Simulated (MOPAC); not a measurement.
# How the settings of MOPAC move a run on WS₂

Simulated with MOPAC 23.2.5. This is a test of settings. The cell began as a database structure and was relaxed with r2SCAN+rVV10 in plane waves (unnamed code). All runs are without spin polarisation.

Space group P-6m2 (No. 187), hexagonal; a = 3.170 Å, c = 16.926 Å in the conventional setting, 49.09 Å³ an atom. W has 6 S at 2.41 Å; S has 3 W at 2.41 Å.

The base run uses PM7 on a cluster of 27 atoms.

```
PM7 1SCF GRADIENTS AUX(PRECISION=6) THREADS=1
crystal as a cluster of 3x3x1 conventional cells

W 0.000000 1 1.830035 1 0.000000 1
S 1.584857 1 0.915018 1 15.363778 1
S 1.584857 1 0.915018 1 1.562554 1
W -1.584857 1 4.575088 1 0.000000 1
S 0.000000 1 3.660070 1 15.363778 1
S 0.000000 1 3.660070 1 1.562554 1
W -3.169714 1 7.320140 1 0.000000 1
S -1.584857 1 6.405123 1 15.363778 1
S -1.584857 1 6.405123 1 1.562554 1
W 3.169714 1 1.830035 1 0.000000 1
S 4.754571 1 0.915018 1 15.363778 1
S 4.754571 1 0.915018 1 1.562554 1
W 1.584857 1 4.575088 1 0.000000 1
S 3.169714 1 3.660070 1 15.363778 1
S 3.169714 1 3.660070 1 1.562554 1
W 0.000000 1 7.320140 1 0.000000 1
S 1.584857 1 6.405123 1 15.363778 1
S 1.584857 1 6.405123 1 1.562554 1
W 6.339428 1 1.830035 1 0.000000 1
S 7.924285 1 0.915018 1 15.363778 1
S 7.924285 1 0.915018 1 1.562554 1
W 4.754571 1 4.575088 1 0.000000 1
S 6.339428 1 3.660070 1 15.363778 1
S 6.339428 1 3.660070 1 1.562554 1
W 3.169714 1 7.320140 1 0.000000 1
S 4.754571 1 6.405123 1 15.363778 1
S 4.754571 1 6.405123 1 1.562554 1
Tv 9.509141 1 0.000000 1 0.000000 1
Tv -4.754571 1 8.235158 1 0.000000 1
Tv 0.000000 1 0.000000 1 16.926332 1
```

Command: `mopac run.mop`. It took 120 s on 1 thread of Arm Neoverse V2, with other jobs on the host, peak memory 0.034 GiB.

It converged with a gap of 5.24 eV. MOPAC's gap is a Hartree-Fock orbital gap, usually far wider than a measured one, and its energy is the heat of formation.

Each further run moved one setting: method (Hamiltonian); CUTOFP (reach of the lattice sums in Å); ITRY (limit on SCF cycles); cluster (size of the cluster in conventional cells). Changes are from the base run, which isn't itself converged in every setting; energies of another Hamiltonian, functional, basis or charge aren't compared.

```
                          setting   how it ended  gap change (eV)  energy change (meV/atom)  time (s)
                 method = PM6-ORG        refused                –                         –      0.04
                     method = AM1        refused                –                         –      0.04
                      CUTOFP = 40        refused                –                         –      0.04
                method = PM6-D3H4      converged            -1.54                         –        25
       ITRY = 3 (poor on purpose)  not converged                –                         –      0.47
cluster = 1x1x1 (poor on purpose)        refused                –                         –      0.04
```

With method = PM6-ORG nothing was computed: the Hamiltonian has no parameters for an element here. With method = AM1 nothing was computed: the Hamiltonian has no parameters for an element here. With ITRY = 3 the cycle ended unconverged. With cluster = 1x1x1 nothing was computed: the program stopped at its input check.

The end of the log, shortened, for method = PM6-ORG:

```
    T2 =    -4.7545710      8.2351580      0.0000000
    T3 =     0.0000000      0.0000000     16.9263320
          CARTESIAN COORDINATES
    NO.       ATOM           X           Y           Z
          DATA ARE NOT AVAILABLE FOR ELEMENT NO. 74
          Parameters for some elements are missing
           Empirical Formula: W9 S18  =    27 atoms
 *     Error and normal termination messages reported in this calculation     *
 * Parameters for some elements are missing                                   *
 * JOB ENDED NORMALLY                                                         *
 TOTAL JOB TIME:             0.00 SECONDS
 == MOPAC DONE ==
```

Spin-orbit coupling is left out, which matters wherever the heavy atoms make up the band edges.
